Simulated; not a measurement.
**HBr (singlet): correlated methods under varied settings at distance Br1–H2 = 1.310 Å**

Aim: run HBr (singlet) at one geometry under a spread of methods and options, and see what each costs and gives.

The runs use an electronic-structure code, Gaussian basis; the settings change from run to run.

11 further runs of the same task are left out: 9 that didn't finish, 2 set aside as unsound or not needed.

## 1. What is computed

The geometry derives from a PBE0/def2-TZVP stationary point (not a proven minimum). One bond is set to the value named and the two fragments are kept rigid. No spin-orbit coupling is included. The filled d shell of Br may be among the frozen orbitals whatever the setting's name suggests; the logs give the count.

2 atoms, charge 0, spin multiplicity 1.

Atoms are counted from 1 here; the program's logs count them from 0.

Bond lengths: Br1–H2 1.310 Å.

As a file:

```csv
atom,x (Å),y (Å),z (Å)
Br1,0.00000,0.00000,0.00000
H2,0.00000,0.00000,1.31000
```

## 2. MP2 on RHF/cc-pVTZ

The input, in.yaml:

```yaml
crystal:
  periodic: [false, false, false]
  atoms:
    - {symbol: Br, position_ang: [0.000000, 0.000000, 0.000000]}
    - {symbol: H, position_ang: [0.000000, 0.000000, 1.310000]}
basis:
  gaussian: {orbitals: cc-pVTZ}
magnetization: {spin_polarized: false}
correlation: {method: mp2, electrons: outside_noble_gas}
output: {forces: true}
```

On the command line:

```bash
> dft run in.yaml --threads 1 --pin off --events-out ev --progress --plain --max-ram 2393MiB
```

Standard output:

```text
Functional definition: HF
  name "HF"
  cite "Fock, Z. Phys. 61, 126 (1930) doi:10.1007/BF01340294"
  parent pbe
  exchange = exact_x
  correlation = 0
352 factors; integrals over basis functions are off by at most 1.3e-3 eV
mean field evaluation 1: about -70015.6798 eV, gradient 9.0e0 eV
mean field evaluation 2: about -70015.7062 eV, gradient 9.2e0 eV
mean field evaluation 4: about -70016.0458 eV, gradient 1.0e0 eV
mean field evaluation 8: about -70016.0522 eV, gradient 3.1e-3 eV
mean field -70016.05217618 eV, -2573.0424588901 hartree, gradient 9.1e-7 eV, S^2 0.000000; 0 other end points of the search recorded, 0 dependent functions left out
14 core orbitals not correlated: weight in the atoms' cores, before any rotation towards them, 1.000 or more for the frozen orbitals, at most 0.000 for the correlated occupied ones
reference -70016.05217618 eV, -2573.0424588901 hartree; 4, 4 occupied and 39, 39 virtual orbitals, 352 factors
second order -4.70622124 eV of doubles, -0.00000000 eV of singles
the calculation of the forces begins
Total energy: -70020.75839742 eV, -2573.2154093306 hartree
Atom 0 at     0.000000     0.000000     0.000000 Å, force    -0.000000     0.000000    -3.696515 eV/Å
Atom 1 at     0.000000     0.000000     1.310000 Å, force     0.000000    -0.000000     3.696515 eV/Å
Dipole moment:    -0.000000     0.000000     0.185350 e Å
```

Run time: 0.66 s. Hardware: 1 thread of Arm Neoverse V1, shared host.

## 3. BCCD(T) on RHF/def2-mTZVP

The input, in.yaml:

```yaml
crystal:
  periodic: [false, false, false]
  atoms:
    - {symbol: Br, position_ang: [0.000000, 0.000000, 0.000000]}
    - {symbol: H, position_ang: [0.000000, 0.000000, 1.310000]}
basis:
  gaussian: {orbitals: def2-mTZVP}
magnetization: {spin_polarized: false}
correlation: {method: bccd_t, electrons: outside_noble_gas}
```

Launched as before.

Standard output:

```text
Functional definition: HF
  name "HF"
  cite "Fock, Z. Phys. 61, 126 (1930) doi:10.1007/BF01340294"
  parent pbe
  exchange = exact_x
  correlation = 0
356 factors; integrals over basis functions are off by at most 8.6e-4 eV
mean field evaluation 1: about -70014.0980 eV, gradient 9.3e0 eV
mean field evaluation 2: about -70014.1049 eV, gradient 9.4e0 eV
mean field evaluation 4: about -70014.4740 eV, gradient 1.1e0 eV
mean field evaluation 8: about -70014.4795 eV, gradient 1.8e-5 eV
mean field evaluation 16: about -70014.4788 eV, gradient 4.1e-1 eV
mean field -70014.47945611 eV, -2572.9846624935 hartree, gradient 3.0e-6 eV, S^2 0.000000; 0 other end points of the search recorded, 0 dependent functions left out
14 core orbitals not correlated: weight in the atoms' cores, before any rotation towards them, 1.000 or more for the frozen orbitals, at most 0.000 for the correlated occupied ones
reference -70014.47945611 eV, -2572.9846624935 hartree; 4, 4 occupied and 21, 21 virtual orbitals, 356 factors
second order -3.56813689 eV of doubles, -0.00000000 eV of singles
cycle   1  -3.88971025 eV  change   -3.2e-1 eV  update   3.4e-2
cycle   2  -3.97001695 eV  change   -8.0e-2 eV  update   1.1e-2
cycle   3  -3.97477550 eV  change   -4.8e-3 eV  update   2.0e-3
cycle   4  -3.97456817 eV  change    2.1e-4 eV  update   4.0e-4
cycle   5  -3.97447189 eV  change    9.6e-5 eV  update   8.5e-5
cycle   6  -3.97445474 eV  change    1.7e-5 eV  update   1.5e-5
cycle   7  -3.97445658 eV  change   -1.8e-6 eV  update   3.2e-6
perturbative correction -0.07638602 eV, -0.0028071344 hartree
Total energy: -70018.53029871 eV, -2573.1335282131 hartree
```

Wall time 0.42 s (1 thread of Arm Neoverse V1, shared host).

From the report: correlation -4.0508 eV; largest double amplitude 0.04.

## 4. BCCD(T) on RHF/x2c-TZVPPall

The input, in.yaml:

```yaml
crystal:
  periodic: [false, false, false]
  atoms:
    - {symbol: Br, position_ang: [0.000000, 0.000000, 0.000000]}
    - {symbol: H, position_ang: [0.000000, 0.000000, 1.310000]}
basis:
  gaussian: {orbitals: x2c-TZVPPall}
magnetization: {spin_polarized: false}
correlation: {method: bccd_t, electrons: outside_noble_gas, diis_vectors: 2}
accuracy: high
scf: {omitted_lower_state_checks: [cluster_reference]}
```

Same command.

Standard output:

```text
Functional definition: HF
  name "HF"
  cite "Fock, Z. Phys. 61, 126 (1930) doi:10.1007/BF01340294"
  parent pbe
  exchange = exact_x
  correlation = 0
these checks for a lower state are left out or cut short: cluster_reference
769 factors; integrals over basis functions are off by at most 4.9e-9 eV
mean field evaluation 1: about -70886.0902 eV, gradient 9.0e0 eV
mean field evaluation 2: about -70886.1205 eV, gradient 9.1e0 eV
mean field evaluation 4: about -70886.4524 eV, gradient 1.1e0 eV
mean field evaluation 8: about -70886.4590 eV, gradient 4.2e-5 eV
mean field evaluation 16: about -70886.4590 eV, gradient 3.2e-8 eV
mean field -70886.45900616 eV, -2605.0293199088 hartree, gradient 3.2e-8 eV, S^2 0.000000; 0 other end points of the search recorded, 0 dependent functions left out
14 core orbitals not correlated: weight in the atoms' cores, before any rotation towards them, 1.000 or more for the frozen orbitals, at most 0.000 for the correlated occupied ones
reference -70886.45900616 eV, -2605.0293199088 hartree; 4, 4 occupied and 44, 44 virtual orbitals, 769 factors
second order -4.74120053 eV of doubles, -0.00000000 eV of singles
cycle   1  -5.12038057 eV  change   -3.8e-1 eV  update   3.7e-2
cycle   2  -5.22833520 eV  change   -1.1e-1 eV  update   1.0e-2
cycle   3  -5.23281740 eV  change   -4.5e-3 eV  update   2.3e-3
cycle   4  -5.23260144 eV  change    2.2e-4 eV  update   6.2e-4
cycle   5  -5.23210710 eV  change    4.9e-4 eV  update   1.9e-4
cycle   6  -5.23190028 eV  change    2.1e-4 eV  update   5.1e-5
cycle   7  -5.23183333 eV  change    6.7e-5 eV  update   1.7e-5
cycle   8  -5.23181889 eV  change    1.4e-5 eV  update   5.4e-6
cycle   9  -5.23181745 eV  change    1.4e-6 eV  update   1.7e-6
cycle  10  -5.23181707 eV  change    3.9e-7 eV  update   6.4e-7
cycle  11  -5.23181698 eV  change    8.7e-8 eV  update   2.1e-7
cycle  12  -5.23181705 eV  change   -6.5e-8 eV  update   8.3e-8
cycle  13  -5.23181709 eV  change   -4.7e-8 eV  update   3.3e-8
cycle  14  -5.23181711 eV  change   -2.3e-8 eV  update   1.6e-8
cycle  15  -5.23181711 eV  change    4.7e-9 eV  update   1.1e-8
cycle  16  -5.23181684 eV  change    2.7e-7 eV  update   7.3e-8
cycle  17  -5.23181683 eV  change    7.5e-9 eV  update   1.9e-8
cycle  18  -5.23181683 eV  change    4.0e-9 eV  update   4.4e-9
cycle  19  -5.23181682 eV  change   4.4e-10 eV  update   1.1e-9
cycle  20  -5.23181682 eV  change   1.8e-10 eV  update  3.0e-10
perturbative correction -0.17374594 eV, -0.0063850455 hartree
Total energy: -70891.86456893 eV, -2605.2279706764 hartree
Relativity: scalar
Checks for a lower state left out: cluster_reference
```

Wall time 1.6 s (1 thread of Arm Neoverse V1, shared host).

From the report: correlation -5.4056 eV; largest double amplitude 0.04.

## 5. CCSD(T) on RHF/x2c-TZVPPall

The input, in.yaml:

```yaml
crystal:
  periodic: [false, false, false]
  atoms:
    - {symbol: Br, position_ang: [0.000000, 0.000000, 0.000000]}
    - {symbol: H, position_ang: [0.000000, 0.000000, 1.310000]}
basis:
  gaussian: {orbitals: x2c-TZVPPall}
magnetization: {spin_polarized: false}
correlation: {method: ccsd_t, electrons: outside_noble_gas, diis_vectors: 4}
scf: {lower_state_search: off}
output: {forces: true}
```

Same command.

Standard output:

```text
Functional definition: HF
  name "HF"
  cite "Fock, Z. Phys. 61, 126 (1930) doi:10.1007/BF01340294"
  parent pbe
  exchange = exact_x
  correlation = 0
these checks for a lower state are left out or cut short: starts, cluster_reference, orbital_swaps, neighbouring_geometries, increment
398 factors; integrals over basis functions are off by at most 1.1e-3 eV
mean field evaluation 1: about -70886.0933 eV, gradient 8.9e0 eV
mean field evaluation 2: about -70886.1208 eV, gradient 9.1e0 eV
mean field evaluation 4: about -70886.4521 eV, gradient 1.1e0 eV
mean field evaluation 8: about -70886.4590 eV, gradient 3.2e-5 eV
mean field -70886.45899899 eV, -2605.0293196452 hartree, gradient 1.5e-6 eV, S^2 0.000000; 0 other end points of the search recorded, 0 dependent functions left out
14 core orbitals not correlated: weight in the atoms' cores, before any rotation towards them, 1.000 or more for the frozen orbitals, at most 0.000 for the correlated occupied ones
reference -70886.45899899 eV, -2605.0293196452 hartree; 4, 4 occupied and 44, 44 virtual orbitals, 398 factors
second order -4.74113411 eV of doubles, -0.00000000 eV of singles
cycle   1  -5.11833735 eV  change   -3.8e-1 eV  update   3.7e-2
cycle   2  -5.22963635 eV  change   -1.1e-1 eV  update   1.0e-2
cycle   3  -5.23413767 eV  change   -4.5e-3 eV  update   2.2e-3
cycle   4  -5.23370796 eV  change    4.3e-4 eV  update   5.6e-4
cycle   5  -5.23353608 eV  change    1.7e-4 eV  update   9.8e-5
cycle   6  -5.23351805 eV  change    1.8e-5 eV  update   2.5e-5
cycle   7  -5.23352849 eV  change   -1.0e-5 eV  update   5.6e-6
cycle   8  -5.23352832 eV  change    1.8e-7 eV  update   1.6e-6
perturbative correction -0.17173160 eV, -0.0063110197 hartree
the calculation of the forces begins
mean field evaluation 16: about -70886.4590 eV, gradient 1.9e-6 eV
Total energy: -70891.86425890 eV, -2605.2279592831 hartree
Relativity: scalar
Atom 0 at     0.000000     0.000000     0.000000 Å, force    -0.000000     0.000000    -3.651645 eV/Å
Atom 1 at     0.000000     0.000000     1.310000 Å, force     0.000000    -0.000000     3.651645 eV/Å
Dipole moment:    -0.000000    -0.000000     0.167255 e Å
Checks for a lower state left out: starts, cluster_reference, orbital_swaps, neighbouring_geometries, increment
```

Run time: 1.5 s. Hardware: 1 thread of Arm Neoverse V1, shared host.

From the report: correlation -5.4053 eV; T1 0.006; largest double amplitude 0.04.

## 6. MP2 on RHF/cc-pVTZ

The input, in.yaml:

```yaml
crystal:
  periodic: [false, false, false]
  atoms:
    - {symbol: Br, position_ang: [0.000000, 0.000000, 0.000000]}
    - {symbol: H, position_ang: [0.000000, 0.000000, 1.310000]}
basis:
  gaussian: {orbitals: cc-pVTZ}
magnetization: {spin_polarized: false}
correlation: {method: mp2, electrons: outside_noble_gas}
scf: {lower_state_search: off}
```

Launched as before.

Standard output:

```text
Functional definition: HF
  name "HF"
  cite "Fock, Z. Phys. 61, 126 (1930) doi:10.1007/BF01340294"
  parent pbe
  exchange = exact_x
  correlation = 0
these checks for a lower state are left out or cut short: stability, starts, cluster_reference, orbital_swaps, neighbouring_geometries, increment
352 factors; integrals over basis functions are off by at most 1.3e-3 eV
mean field evaluation 1: about -70015.6798 eV, gradient 9.0e0 eV
mean field evaluation 2: about -70015.7062 eV, gradient 9.2e0 eV
mean field evaluation 4: about -70016.0458 eV, gradient 1.0e0 eV
mean field evaluation 8: about -70016.0522 eV, gradient 3.1e-3 eV
mean field -70016.05217618 eV, -2573.0424588901 hartree, gradient 9.1e-7 eV, S^2 0.000000; 0 other end points of the search recorded, 0 dependent functions left out
14 core orbitals not correlated: weight in the atoms' cores, before any rotation towards them, 1.000 or more for the frozen orbitals, at most 0.000 for the correlated occupied ones
reference -70016.05217618 eV, -2573.0424588901 hartree; 4, 4 occupied and 39, 39 virtual orbitals, 352 factors
second order -4.70622124 eV of doubles, -0.00000000 eV of singles
Total energy: -70020.75839742 eV, -2573.2154093306 hartree
Checks for a lower state left out: stability, starts, cluster_reference, orbital_swaps, neighbouring_geometries, increment
```

Run time: 0.33 s. Hardware: 1 thread of Arm Neoverse V1, shared host.

## 7. NEVPT2(16,8)/6-31G

The input, in.yaml:

```yaml
crystal:
  periodic: [false, false, false]
  atoms:
    - {symbol: Br, position_ang: [0.000000, 0.000000, 0.000000]}
    - {symbol: H, position_ang: [0.000000, 0.000000, 1.310000]}
basis:
  gaussian: {orbitals: 6-31G}
hamiltonian: {pseudopotentials: {relativity: scalar}}
correlation: {method: sc_nevpt2, electrons: valence, active_space: {window: {electrons: 16, orbitals: 8}}}
```

Launched as before.

Standard output:

```text
Functional definition: HF
  name "HF"
  cite "Fock, Z. Phys. 61, 126 (1930) doi:10.1007/BF01340294"
  parent pbe
  exchange = exact_x
  correlation = 0
294 factors; integrals over basis functions are off by at most 2.9e-4 eV
mean field evaluation 1: about -70686.7345 eV, gradient 1.3e1 eV
mean field evaluation 2: about -70686.7343 eV, gradient 1.3e1 eV
mean field evaluation 4: about -70687.1948 eV, gradient 1.2e0 eV
mean field evaluation 8: about -70687.1959 eV, gradient 8.8e-5 eV
mean field -70687.19587066 eV, -2597.7065347444 hartree, gradient 1.7e-6 eV, S^2 0.000000; 0 other end points of the search recorded, 0 dependent functions left out
reference -70687.19587066 eV, -2597.7065347444 hartree; 18, 18 occupied and 13, 13 virtual orbitals, 294 factors
state -70687.19587066 eV, -2597.7065347444 hartree
state -70687.19587066 eV, -2597.7065347444 hartree; corrected -70691.58962608 eV, -2597.8680022780 hartree
WARN: 8 active orbitals are nearly empty or full. The corrections depend on them more than the energy does, and are more stable in an active space without them
Total energy: -70691.58962608 eV, -2597.8680022780 hartree
Relativity: scalar
```

Wall time 0.45 s (1 thread of Arm Neoverse V1, shared host).

From the report: 1 determinant; active occupations 2.00, 2.00, 2.00, 2.00, 2.00, 2.00, 2.00, 2.00. The report marks this result as in doubt.

## 8. HF/def2-mTZVP

The input, in.yaml:

```yaml
crystal:
  periodic: [false, false, false]
  atoms:
    - {symbol: Br, position_ang: [0.000000, 0.000000, 0.000000]}
    - {symbol: H, position_ang: [0.000000, 0.000000, 1.310000]}
basis:
  gaussian: {orbitals: def2-mTZVP}
magnetization: {spin_polarized: true, initial_magnetization: 0}
hamiltonian: {xc: hf}
output: {orbitals: {seedname: orbitals}}
```

Launched as before.

Standard output:

```text
Functional definition: HF
  name "HF"
  cite "Fock, Z. Phys. 61, 126 (1930) doi:10.1007/BF01340294"
  parent pbe
  exchange = exact_x
  correlation = 0
356 factors; integrals over basis functions are off by at most 8.6e-4 eV
mean field evaluation 1: about -70014.0980 eV, gradient 6.6e0 eV
mean field evaluation 2: about -70014.1049 eV, gradient 6.6e0 eV
mean field evaluation 4: about -70014.4740 eV, gradient 7.5e-1 eV
mean field evaluation 8: about -70014.4795 eV, gradient 6.1e-4 eV
mean field -70014.47945611 eV, -2572.9846624935 hartree, gradient 1.4e-5 eV, S^2 0.000000; 0 other end points of the search recorded, 0 dependent functions left out
reference -70014.47945611 eV, -2572.9846624935 hartree; 18, 18 occupied and 21, 21 virtual orbitals, 356 factors
Total energy: -70014.47945611 eV, -2572.9846624935 hartree
```

Run time: 0.27 s. Hardware: 1 thread of Arm Neoverse V1, shared host.

From the report: ⟨S²⟩ of the determinant 0.000 (pure singlet: 0.00).

## 9. CCSD(T) on UHF/aug-cc-pVDZ

The input, in.yaml:

```yaml
crystal:
  periodic: [false, false, false]
  atoms:
    - {symbol: Br, position_ang: [0.000000, 0.000000, 0.000000]}
    - {symbol: H, position_ang: [0.000000, 0.000000, 1.310000]}
basis:
  gaussian: {orbitals: aug-cc-pVDZ}
magnetization: {spin_polarized: true, initial_magnetization: 0}
correlation: {method: ccsd_t, electrons: all}
```

The command is unchanged.

Standard output:

```text
Functional definition: HF
  name "HF"
  cite "Fock, Z. Phys. 61, 126 (1930) doi:10.1007/BF01340294"
  parent pbe
  exchange = exact_x
  correlation = 0
478 factors; integrals over basis functions are off by at most 8.3e-4 eV
mean field evaluation 1: about -70013.6791 eV, gradient 6.3e0 eV
mean field evaluation 2: about -70013.6793 eV, gradient 6.3e0 eV
mean field evaluation 4: about -70013.9992 eV, gradient 6.1e-1 eV
mean field evaluation 8: about -70014.0047 eV, gradient 7.8e-6 eV
mean field -70014.00470294 eV, -2572.9672156362 hartree, gradient 8.0e-6 eV, S^2 0.000000; 0 other end points of the search recorded, 0 dependent functions left out
reference -70014.00470294 eV, -2572.9672156362 hartree; 18, 18 occupied and 27, 27 virtual orbitals, 478 factors
second order -4.36663016 eV of doubles, -0.00000000 eV of singles
cycle   1  -4.60517232 eV  change   -2.4e-1 eV  update   3.8e-2
cycle   2  -4.70211085 eV  change   -9.7e-2 eV  update   1.1e-2
cycle   3  -4.70851387 eV  change   -6.4e-3 eV  update   3.0e-3
cycle   4  -4.70819875 eV  change    3.2e-4 eV  update   5.8e-4
cycle   5  -4.70812145 eV  change    7.7e-5 eV  update   1.3e-4
cycle   6  -4.70807508 eV  change    4.6e-5 eV  update   3.1e-5
cycle   7  -4.70807624 eV  change   -1.2e-6 eV  update   7.7e-6
perturbative correction -0.11270476 eV, -0.0041418235 hartree
Total energy: -70018.82548394 eV, -2573.1443760704 hartree
```

It took 3.5 s on 1 thread of Arm Neoverse V1, shared host.

From the report: ⟨S²⟩ of the determinant 0.000 (pure singlet: 0.00); correlation -4.8208 eV; T1 0.004; largest double amplitude 0.05.

## 10. CCSDT/def2-TZVP

The input, in.yaml:

```yaml
crystal:
  periodic: [false, false, false]
  atoms:
    - {symbol: Br, position_ang: [0.000000, 0.000000, 0.000000]}
    - {symbol: H, position_ang: [0.000000, 0.000000, 1.310000]}
basis:
  gaussian: {orbitals: def2-TZVP}
magnetization: {spin_polarized: false}
hamiltonian: {xc: {name: PBE}}
correlation: {method: ccsdt, electrons: outside_noble_gas}
scf: {omitted_lower_state_checks: [cluster_reference]}
```

Launched as before.

Standard output:

```text
Functional definition: PBE
  name "PBE"
  cite "Perdew, Burke & Ernzerhof, Phys. Rev. Lett. 77, 3865 (1996) doi:10.1103/PhysRevLett.77.3865"
  parent pbe
  parameter kappa = 0.804
  parameter beta = 0.06672455060314922
  exchange = pbe_x(kappa = kappa, mu = beta*pi^2/3)
  correlation = pbe_c(beta = beta)
these checks for a lower state are left out or cut short: cluster_reference
583 factors; integrals over basis functions are off by at most 2.5e-7 eV
mean field evaluation 1: about -70051.6391 eV, gradient 1.1e1 eV
mean field evaluation 2: about -70051.6379 eV, gradient 1.1e1 eV
mean field evaluation 4: about -70051.8803 eV, gradient 2.4e0 eV
mean field evaluation 8: about -70051.8904 eV, gradient 1.1e-2 eV
mean field evaluation 16: about -70051.8904 eV, gradient 7.7e-7 eV
mean field -70051.89044690 eV, -2574.3594910467 hartree, gradient 7.7e-7 eV, S^2 0.000000; 0 other end points of the search recorded, 0 dependent functions left out
14 core orbitals not correlated: weight in the atoms' cores, before any rotation towards them, 1.000 or more for the frozen orbitals, at most 0.000 for the correlated occupied ones
reference -70014.39273626 eV, -2572.9814755975 hartree; 4, 4 occupied and 36, 36 virtual orbitals, 583 factors
second order -4.69593030 eV of doubles, -0.09466737 eV of singles
cycle   1  -5.13593561 eV  change   -3.5e-1 eV  update   4.9e-2
cycle   2  -5.40722789 eV  change   -2.7e-1 eV  update   1.8e-2
cycle   3  -5.43121459 eV  change   -2.4e-2 eV  update   4.9e-3
cycle   4  -5.42785435 eV  change    3.4e-3 eV  update   1.2e-3
cycle   5  -5.42811876 eV  change   -2.6e-4 eV  update   3.7e-4
cycle   6  -5.42800240 eV  change    1.2e-4 eV  update   8.1e-5
cycle   7  -5.42795096 eV  change    5.1e-5 eV  update   2.1e-5
cycle   8  -5.42796822 eV  change   -1.7e-5 eV  update   5.3e-6
cycle   9  -5.42797033 eV  change   -2.1e-6 eV  update   1.0e-6
cycle  10  -5.42796926 eV  change    1.1e-6 eV  update   3.1e-7
cycle  11  -5.42796932 eV  change   -5.2e-8 eV  update   8.6e-8
Total energy: -70019.82070557 eV, -2573.1809497907 hartree
Checks for a lower state left out: cluster_reference
```

Run time: 2.1 s. Hardware: 1 thread of Arm Neoverse V1, shared host.

From the report: correlation -5.4280 eV; T1 0.009; largest double amplitude 0.04. The orbitals are Kohn-Sham ones, so correlation energy and T1 don't compare with those on Hartree-Fock orbitals.

## 11. All runs side by side

Where basis and cores are those of an earlier RCCSDT(Q)/cc-pVTZ run (-70021.4527 eV), and the state is the same kind, the miss against it is given. † marks a result that the program doubts.

```csv
level,correlated,functions,energy (eV),from RCCSDT(Q) (meV),time
MP2 on RHF/cc-pVTZ,outside noble gas,57,-70020.7584,694.3,0.66 s
BCCD(T) on RHF/def2-mTZVP,outside noble gas,39,-70018.5303,,0.42 s
BCCD(T) on RHF/x2c-TZVPPall,outside noble gas,62,-70891.8646,,1.6 s
CCSD(T) on RHF/x2c-TZVPPall,outside noble gas,62,-70891.8643,,1.5 s
MP2 on RHF/cc-pVTZ,outside noble gas,57,-70020.7584,694.3,0.33 s
"NEVPT2(16,8)/6-31G (relativity set) †",valence,31,-70691.5896,,0.45 s
HF/def2-mTZVP,,39,-70014.4795,,0.27 s
CCSD(T) on UHF/aug-cc-pVDZ,all,45,-70018.8255,,3.5 s
CCSDT/def2-TZVP (on PBE orbitals),outside noble gas,54,-70019.8207,,2.1 s
```

## 12. Outcome

| quantity | value |
| --- | --- |
| runs | 9 |
| quickest | HF/def2-mTZVP, 0.27 s |
| slowest | CCSD(T) on UHF/aug-cc-pVDZ, 3.5 s |

**Reading.** Total energies in different bases, with other cores or another treatment of relativity can't be set against each other. CCSD(T) on UHF/aug-cc-pVDZ took 13 times as long as HF/def2-mTZVP; the jobs differ in more than the method. 
